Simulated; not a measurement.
# Bi4Te3: lattice vibrations and screening, part 2 of 2

This session takes Bi4Te3 and sets out to tighten the relaxation for response calculations, get the zone-centre modes and read the electric field gradients at the nuclei.

DFT PBEsol, scalar-relativistic, plane waves, PAW. Earlier steps stand in the parts before.

**3. Zone-centre modes**

input.yaml

```yaml
crystal:
  lattice:
    - [2.2191207503, 1.2812099626, 13.8351384446]
    - [-2.2191207503, 1.2812099626, 13.8351384446]
    - [0.0, -2.5624199251, 13.8351384446]
  atoms:
    - { symbol: Bi, position: [0.7142171351, 0.7142171351, 0.7142171351] }
    - { symbol: Bi, position: [0.2857828649, 0.2857828649, 0.2857828649] }
    - { symbol: Bi, position: [0.1466480504, 0.1466480504, 0.1466480504] }
    - { symbol: Bi, position: [0.8533519496, 0.8533519496, 0.8533519496] }
    - { symbol: Te, position: [0.0, 0.0, 0.0] }
    - { symbol: Te, position: [0.4219708414, 0.4219708414, 0.4219708414] }
    - { symbol: Te, position: [0.5780291586, 0.5780291586, 0.5780291586] }
basis:
  ecutwfc: 420
kpoints:
  mp_grid: { grid: [12, 12, 12] }
hamiltonian:
  xc: pbesol
scf:
  occupations: { method: gaussian, width: 0.01 }
output:
  eigenvalues: true
phonons:
  method: dfpt
  eigenvectors: true
```

Command:

```
> dft run input.yaml --threads 4 --pin off --max-ram 12288MiB --backend cpu --events-out ev --progress --plain --runs-dir out
```

Log:

```text
Warning: RAYON_NUM_THREADS=4 ignored (pool sized by the plan → 4); use --threads N
Engine: dft, aarch64-unknown-linux-gnu
Pseudopotentials: kind: paw
Pseudopotential: Bi, paw, valence charge 15, recommended cutoff 420 eV (normal), Bi.paw
Pseudopotential: Te, paw, valence charge 16, recommended cutoff 420 eV (normal), Te.paw
Functional definition: PBEsol
  exchange = pbesol_x
  correlation = pbesol_c
Crystal: 7 atoms, lattice volume = 236.013 Å³
Basis set: ecut = 420 eV, 4655 PW (Γ), exchange–correlation on 192×192×192 points (8 copies of the dense FFT grid, shifted against one another)
Bands: 65, of which v1, the nominal top of the filled ones, is band 54 counted from 1 (53 counted from 0)
Symmetry: 12 space group operations
k-points: 476 of 1728 (irreducible under 2 space group operations, time reversal used)
Non-local potential: Bi, projectors of the file, l = 0: 2, l = 1: 2, l = 2: 2, l = 3: 2
Non-local potential: Te, projectors of the file, l = 0: 2, l = 1: 2, l = 2: 2, l = 3: 2
PAW form: soft (Blöchl's): semilocal exchange-correlation on the pseudo side does not see the compensation charge
PAW frozen core: Bi, regenerated for the run's functional, and the local potential with it (the file was generated under x = pbe(κ = 0.804, μ = 0.2195149727645171), c = pbe(β = 0.06672455060314922))
PAW frozen core: Te, regenerated for the run's functional, and the local potential with it (the file was generated under x = pbe(κ = 0.804, μ = 0.2195149727645171), c = pbe(β = 0.06672455060314922))
PAW one-centre angular grid: Bi, 590 points (default); XC on 64 Gauss nodes
PAW one-centre angular grid: Te, 590 points (default); XC on 64 Gauss nodes
Initial density: superposition of atomic densities (neutral atoms: chi_scale 0, normalization atom), corrected by the library's trained network
Initial wavefunctions: pseudopotential atomic-orbital guess
Functional: x = pbesol(κ = 0.804, μ = 0.12345679012345678), c = pbesol(β = 0.046)
SCF iter   1: F=—  HF=-69673.694795 eV  |F-HF|=—  |Δ(HF+E_count)|=         —  Δρ=1.95e-3  dr2=2.91e-2  ethr=1.77e-3  ⟨swp⟩=6.9  Hψ=127705  notcnv=0  defer=52
preconditioner: auto → Resta (q_TF=auto, 2.395 Å⁻¹)  ε∞=4.1  [insulator: Δε(μ)=0.167 eV  Ē_g=8.396 eV  σ=0.010 eV  W_gap=1.00  n_scr=58 (ndim 8)  ℏωp=14.9 eV  f_vac=0.009  D(μ)=0.00/eV (n_scr^D=0)  ε∞_Penn≈4.1]
SCF iter   2: F=—  HF=-69673.686373 eV  |F-HF|=—  |Δ(HF+E_count)|=   8.42e-3  Δρ=1.15e-3  dr2=6.61e-3  ethr=2.70e-5  ⟨swp⟩=3.0  Hψ=58352  notcnv=0  defer=1801
SCF iter   3: F=—  HF=-69673.685364 eV  |F-HF|=—  |Δ(HF+E_count)|=   1.01e-3  Δρ=4.59e-4  dr2=1.02e-3  ethr=6.12e-6  ⟨swp⟩=2.5  Hψ=46094  notcnv=0  defer=1801
SCF iter   4: F=—  HF=-69673.685242 eV  |F-HF|=—  |Δ(HF+E_count)|=   1.22e-4  Δρ=1.07e-4  dr2=5.03e-5  ethr=9.48e-7  ⟨swp⟩=2.0  Hψ=35962  notcnv=0  defer=1801
SCF iter   5: F=—  HF=-69673.685239 eV  |F-HF|=—  |Δ(HF+E_count)|=   2.63e-6  Δρ=2.35e-5  dr2=2.25e-6  ethr=4.65e-8  ⟨swp⟩=2.0  Hψ=41132  notcnv=0  defer=1801
SCF iter   6: F=—  HF=-69673.685440 eV  |F-HF|=—  |Δ(HF+E_count)|=   2.01e-4  Δρ=7.79e-6  dr2=1.86e-7  ethr=2.08e-9  ⟨swp⟩=2.7  Hψ=49207  notcnv=0  defer=1801
SCF iter   7: F=—  HF=-69673.685440 eV  |F-HF|=—  |Δ(HF+E_count)|=   8.04e-8  Δρ=2.04e-6  dr2=1.10e-8  ethr=1.72e-10  ⟨swp⟩=2.0  Hψ=54550  notcnv=0  defer=1801
SCF iter   8: F=—  HF=-69673.685440 eV  |F-HF|=—  |Δ(HF+E_count)|=   5.84e-9  Δρ=5.02e-7  dr2=6.52e-10  ethr=1.02e-11  ⟨swp⟩=2.0  Hψ=54843  notcnv=0  defer=1801
SCF iter   9: F=—  HF=-69673.685440 eV  |F-HF|=—  |Δ(HF+E_count)|=  2.91e-11  Δρ=1.35e-7  dr2=4.62e-11  ethr=1.00e-12  ⟨swp⟩=2.0  Hψ=54843  notcnv=0  defer=1801
SCF iter  10: F=-69673.685440 eV  HF=-69673.685440 eV  |F-HF|=1.46e-11  |Δ(HF+E_count)|=  1.46e-11  Δρ=2.92e-8  dr2=3.37e-12  ethr=1.00e-12  ⟨swp⟩=13.4  Hψ=180651  notcnv=0
SCF 1 converged in 10 iterations: F = -69673.685440 eV  dr2 = 3.37e-12
DFPT response loops at Γ: preconditioner auto → Resta (q_TF=auto, 2.395 Å⁻¹)  ε∞=20.5 (no band partly filled); β = 1.00, the filter's whole step (`scf.mixing.beta` (0.50) is not read by the response loops at its default; to damp them type it under 1.00, their step now; it binds the ground state too); Broyden in place of MSR1
the response loops of the zone centre start from zero, take more passes and end by a threshold: the memory limit or budget leaves too little room for the subspace of the ground state's own states beside the solves, or none could be made (phonons.method)
```

Wall time 69 min (4 threads of Arm Neoverse V2, shared host).

The run hit its time limit, so its numbers aren't used.

**4. Field gradients**

Changes to input.yaml since step 3:

```diff
@@ -22,5 +22,11 @@
 output:
+  forces: true
+  stress: true
   eigenvalues: true
-phonons:
-  method: dfpt
-  eigenvectors: true
+  efg: {}
+checkpoint:
+  read: start.run
+  write: ck
+  compress: false
+  write_wavefunctions: false
+  write_every: 100000
```

Command:

```
> dft run input.yaml --threads 4 --pin off --max-ram 12288MiB --backend cpu --events-out ev --progress --plain --runs-dir out
```

Log:

```text
Warning: RAYON_NUM_THREADS=4 ignored (pool sized by the plan → 4); use --threads N
basis.fft_grid_basis auto: the FFT boxes are laid along the combinations [[1, 0, -1], [0, 1, -1], [0, 0, 1]] of the cell's own vectors, 4.438, 4.438 and 14.070 Å long. The dense box has 30×30×96 points. Along the cell's own vectors, as sized, it would have 96×96×96, 10.24 times as many. Of the 12 symmetry operations that the crystal satisfies within crystal.symmetry.tolerance (time reversal apart; of a slab, those that keep its plane) the dense box along the cell's own vectors carries 12, and the one as laid loses 8 of those. basis.fft_grid_basis: typed keeps the cell's own vectors: state it where this run's energies or levels are differenced outside the engine with another run's, or held beside a run that keeps those vectors.
Te, Bi: output.efg is read without spin–orbit coupling, which moves field gradients at and beside such atoms by some per cent and up to a factor of two; PAW files take it under magnetization.noncollinear and magnetization.spin_orbit
[... 7 set-up lines as earlier in the session ...]
Crystal: 7 atoms, lattice volume = 236.013 Å³
Basis set: ecut = 420 eV, 4655 PW (Γ), FFT grids on a1−a3, a2−a3, a3, exchange–correlation on 60×60×192 points (8 copies of the dense FFT grid, shifted against one another)
Bands: 65, of which v1, the nominal top of the filled ones, is band 54 counted from 1 (53 counted from 0)
[... 2 set-up lines as earlier in the session ...]
k-points: 189 of 1728
[... 7 set-up lines as earlier in the session ...]
Initial density: read from a saved state, or passed on in memory by an earlier SCF of this step, an earlier step, the calling program or the single point that the run made first
[... 2 set-up lines as earlier in the session ...]
iter 1 solved again at ethr=5.42e-7 eV; its pass at ethr=3.10e-3 eV (dr2=5.86e-4 eV) is discarded
SCF iter   1: F=—  HF=-69673.685243 eV  |F-HF|=—  |Δ(HF+E_count)|=         —  Δρ=1.65e-6  dr2=3.73e-9  ethr=5.42e-7  ⟨swp⟩=3.9  Hψ=85938  notcnv=0
eigensolver tolerance schedule: the retry pair's looser diagonalisation over-reported the residual by 157045.38 of it (diagonalisation noise at an unbounded share of the residual, at the tolerance the schedule requests for it); recorded, not acted on — ethr = c·dr2/N_el stays at c = 1.0e-1
preconditioner: auto → Resta (q_TF=auto, 2.395 Å⁻¹)  ε∞=4.1  [insulator: Δε(μ)=0.142 eV  Ē_g=8.402 eV  σ=0.010 eV  W_gap=1.00  n_scr=58 (ndim 8)  ℏωp=14.9 eV  f_vac=0.007  D(μ)=0.00/eV (n_scr^D=0)  ε∞_Penn≈4.1]
SCF iter   2: F=—  HF=-69673.685440 eV  |F-HF|=—  |Δ(HF+E_count)|=   1.97e-4  Δρ=9.54e-7  dr2=1.35e-9  ethr=3.45e-12  ⟨swp⟩=3.7  Hψ=70450  notcnv=0
iter 3 did not close the SCF: its close was put off for the readings that it lacked (scf_convergence_deferred on its scf_iter line)
SCF iter   3: F=-69673.685440 eV  HF=-69673.685440 eV  |F-HF|=5.82e-10  |Δ(HF+E_count)|=  6.69e-10  Δρ=5.94e-7  dr2=4.94e-10  ethr=1.25e-12  ⟨swp⟩=2.2  Hψ=21001  notcnv=0
iter 4 did not close the SCF: its close was put off for the readings that it lacked (scf_convergence_deferred on its scf_iter line)
SCF iter   4: F=-69673.685440 eV  HF=-69673.685440 eV  |F-HF|=1.31e-10  |Δ(HF+E_count)|=  2.62e-10  Δρ=3.17e-7  dr2=1.38e-10  ethr=1.00e-12  ⟨swp⟩=2.0  Hψ=20168  notcnv=0
iter 5 did not close the SCF: its close was put off for the readings that it lacked (scf_convergence_deferred on its scf_iter line)
SCF iter   5: F=-69673.685440 eV  HF=-69673.685440 eV  |F-HF|=7.28e-11  |Δ(HF+E_count)|=  1.46e-11  Δρ=2.68e-7  dr2=9.81e-11  ethr=1.00e-12  ⟨swp⟩=1.0  Hψ=12285  notcnv=0
iter 6 did not close the SCF: its close was put off for the readings that it lacked (scf_convergence_deferred on its scf_iter line)
SCF iter   6: F=-69673.685440 eV  HF=-69673.685440 eV  |F-HF|=4.37e-11  |Δ(HF+E_count)|=  2.91e-11  Δρ=1.71e-7  dr2=3.98e-11  ethr=1.00e-12  ⟨swp⟩=1.0  Hψ=12285  notcnv=0
SCF iter   7: F=-69673.685440 eV  HF=-69673.685440 eV  |F-HF|=0.00e0  |Δ(HF+E_count)|=  2.91e-11  Δρ=1.25e-7  dr2=2.13e-11  ethr=1.00e-12  ⟨swp⟩=1.0  Hψ=25326  notcnv=0
SCF 1 converged in 7 iterations: F = -69673.685440 eV  dr2 = 2.13e-11
SCF converged after 7 iterations
Free energy (F): -69673.685440 eV
Harris-Foulkes:  -69673.685440 eV  (|F-HF|=0.00e0)
Internal energy: -69673.685440 eV  (E = F + TS)
E sigma→0 (E₀):  -69673.685440 eV
Fermi energy:    9.740480 eV
--- Per-component energies (eV) ---
  E_band       = -1198.264351
  E_kinetic    = 1752.048465
  E_local      = -9943.305712  (includes V_loc(G=0)·N_el)
  E_nonlocal   = 1325.497407
  E_hartree    = 4423.441797
  E_xc         = -972.224154
  E_vxc        = -890.190325  (∫ρ·V_xc dr)
  E_paw        = -55791.477718  (= ΣΔE_a)
  E_vpaw       = -2289.195117  (= ΣTr[D̂ρ^β])
  E_aug_tail   = -0.002393  (compensation charges beyond the density's cutoff)
  E_ewald      = -10469.146587
  E_core_change = 1.483454  (= ΣΔE_core)
  E_smearing   = -0.000000  (= −TS)
  E_closure    = -0.000000  (closes the sum)
  Σ components = -69673.685440   (vs F -69673.685440, Δ=0.00e0)
--- Forces (eV/Å), atoms counted from 1 ---
  atom   1  Bi     0.00000000    -0.00000000    -0.00005736
  atom   2  Bi     0.00000000     0.00000000     0.00005736
  atom   3  Bi    -0.00000000    -0.00000000    -0.00000723
  atom   4  Bi     0.00000000     0.00000000     0.00000723
  atom   5  Te    -0.00000000     0.00000000     0.00000000
  atom   6  Te     0.00000000     0.00000000     0.00006337
  atom   7  Te     0.00000000    -0.00000000    -0.00006337
  max |Σ_I F_I| component: 2.31e-18 eV/Å
--- Stress (GPa, compression-positive) ---
        0.000181       0.000000       0.000000
       -0.000000       0.000181       0.000000
        0.000000       0.000000       0.000236
  P = ⅓ Tr σ = 0.0002 GPa (0.002 kbar)
--- PAW observables at the nuclei: V_zz in 10²¹ V/m², potentials from the cell's mean, atoms counted from 1 ---
  atom   1  Bi V_zz =    +0.945840   η = 0.0000   by run symmetry: allowed
            electrostatic potential = -17829.497537 V   contact ρ = none
  atom   2  Bi V_zz =    +0.945840   η = 0.0000   by run symmetry: allowed
            electrostatic potential = -17829.497537 V   contact ρ = none
  atom   3  Bi V_zz =    +5.826459   η = 0.0000   by run symmetry: allowed
            electrostatic potential = -17830.374722 V   contact ρ = none
  atom   4  Bi V_zz =    +5.826459   η = 0.0000   by run symmetry: allowed
            electrostatic potential = -17830.374722 V   contact ρ = none
  atom   5  Te V_zz =    +6.190106   η = 0.0000   by run symmetry: allowed
            electrostatic potential = -8649.376705 V   contact ρ = none
  atom   6  Te V_zz =    -0.705827   η = 0.0000   by run symmetry: allowed
            electrostatic potential = -8649.212460 V   contact ρ = none
  atom   7  Te V_zz =    -0.705827   η = 0.0000   by run symmetry: allowed
            electrostatic potential = -8649.212460 V   contact ρ = none
--- Band table (eV; the first three rows and the last of 189) ---
  k-point 0: bands = ["-27.3197", "-27.3197", "-27.3197", "-27.3197", "-27.3158", "-27.3158", "-27.3158", "-27.3158", "-27.3149", "-27.3149", "-27.1776", "-27.1751", "-27.1751", "-27.1545", "-27.1545", "-13.6957", "-13.6957", "-13.6934", "-13.6934", "-13.6830", "-13.6819", "-13.6808", "-13.6808", "-13.6787", "-13.6787", "-13.0037", "-13.0037", "-12.8693", "-12.8693", "-12.8683", "-12.7164", "-12.6987", "-12.6987", "-12.6055", "-12.6055", "-3.9601", "-3.4101", "-2.9085", "-1.6350", "-0.4129", "1.2448", "1.5316", "7.2039", "7.3398", "7.4142", "7.4142", "7.6178", "7.6178", "8.0008", "8.1374", "8.1374", "9.0896", "9.0896", "9.2679", "10.2147", "10.2147", "10.5106", "10.5906", "10.8518", "10.8518", "11.6532", "12.1381", "12.1381", "14.1148", "14.6767"]
  k-point 1: bands = ["-27.3197", "-27.3197", "-27.3197", "-27.3197", "-27.3158", "-27.3158", "-27.3158", "-27.3158", "-27.3148", "-27.3148", "-27.1776", "-27.1751", "-27.1751", "-27.1545", "-27.1544", "-13.6963", "-13.6951", "-13.6940", "-13.6928", "-13.6826", "-13.6816", "-13.6808", "-13.6807", "-13.6790", "-13.6785", "-13.0029", "-12.9984", "-12.8699", "-12.8659", "-12.8653", "-12.7176", "-12.7012", "-12.6993", "-12.6124", "-12.6058", "-3.9005", "-3.3566", "-2.8490", "-1.6050", "-0.4071", "1.1420", "1.4629", "6.7751", "6.9087", "7.1868", "7.2007", "7.5450", "7.6238", "7.8418", "8.1250", "8.2852", "9.0676", "9.1130", "9.5607", "9.9535", "10.1068", "10.1586", "11.1797", "11.2107", "11.3891", "11.7244", "12.1366", "12.1705", "14.0280", "14.2557"]
  k-point 2: bands = ["-27.3198", "-27.3198", "-27.3196", "-27.3196", "-27.3158", "-27.3158", "-27.3157", "-27.3157", "-27.3147", "-27.3147", "-27.1775", "-27.1752", "-27.1751", "-27.1545", "-27.1543", "-13.6981", "-13.6956", "-13.6936", "-13.6914", "-13.6826", "-13.6811", "-13.6803", "-13.6802", "-13.6790", "-13.6780", "-13.0006", "-12.9829", "-12.8722", "-12.8561", "-12.8560", "-12.7226", "-12.7085", "-12.7002", "-12.6320", "-12.6067", "-3.7236", "-3.1980", "-2.6752", "-1.5209", "-0.4119", "0.8611", "1.2438", "5.9007", "6.5167", "6.7748", "6.8309", "7.0311", "7.2572", "7.7975", "7.9732", "8.1241", "8.8939", "9.0753", "9.4296", "10.0782", "10.3026", "10.5806", "11.4313", "11.6133", "11.7017", "12.1172", "12.3351", "12.8868", "13.4848", "14.3008"]
  k-point 188: bands = ["-27.3197", "-27.3197", "-27.3197", "-27.3197", "-27.3158", "-27.3158", "-27.3158", "-27.3158", "-27.3149", "-27.3149", "-27.1776", "-27.1751", "-27.1751", "-27.1545", "-27.1545", "-13.6957", "-13.6957", "-13.6934", "-13.6934", "-13.6830", "-13.6818", "-13.6808", "-13.6808", "-13.6787", "-13.6787", "-13.0037", "-13.0037", "-12.8693", "-12.8693", "-12.8683", "-12.7164", "-12.6987", "-12.6987", "-12.6055", "-12.6055", "-3.9270", "-3.5419", "-2.6652", "-1.9328", "0.0885", "0.5681", "1.8751", "6.9797", "7.4122", "7.4122", "7.6272", "7.6272", "7.7433", "7.7868", "8.1106", "8.1106", "9.1964", "9.1964", "9.3744", "9.9385", "9.9385", "10.0704", "11.2315", "11.2315", "11.2821", "11.3243", "11.9113", "11.9113", "14.2030", "14.7385"]
```

Wall time 37 s (4 threads of Arm Neoverse V2, shared host); peak memory 2 GiB.

One row a distinct site:

```
atom  V_zz (10²¹ V/m²)     η
 Bi1             0.946  0.00
 Bi3              5.83  0.00
 Te5              6.19  0.00
 Te6            -0.706  0.00
```

**5. What came out**

What follows sums up all 2 parts.

| quantity | value |
| --- | --- |
| largest V_zz, in size | 6.19 ×10²¹ V/m² at Te |

In words: 1 run did not end normally (timeout), so the aim is met only in part. The largest field gradient is at Te5 (6.19 ×10²¹ V/m²); where the nucleus has a quadrupole moment, the product sets the coupling seen in NMR or NQR. η is zero at all sites: each lies on an axis of threefold or higher symmetry, or has no gradient. Spin-orbit coupling is left out, which matters for gradients at heavy nuclei. Spin-orbit coupling is left out, which matters for the bands of Bi, Te. Against the measured lattice constant a of Bi4Te3, 4.451 Å (quoted in “Bulk and surface electronic structure of Bi4Te3 from GW calculations and photoemission experiments”, 2022, arxiv:2204.08856), the calculated 4.438 Å is off by -0.3 %. That is the cell relaxed with PBEsol. Measured lattice constant c of Bi4Te3: 41.888 Å (quoted in “Bulk and surface electronic structure of Bi4Te3 from GW calculations and photoemission experiments”, 2022, arxiv:2204.08856). This calculation gives 41.505 Å (-0.9 %). The calculation is for a static lattice.
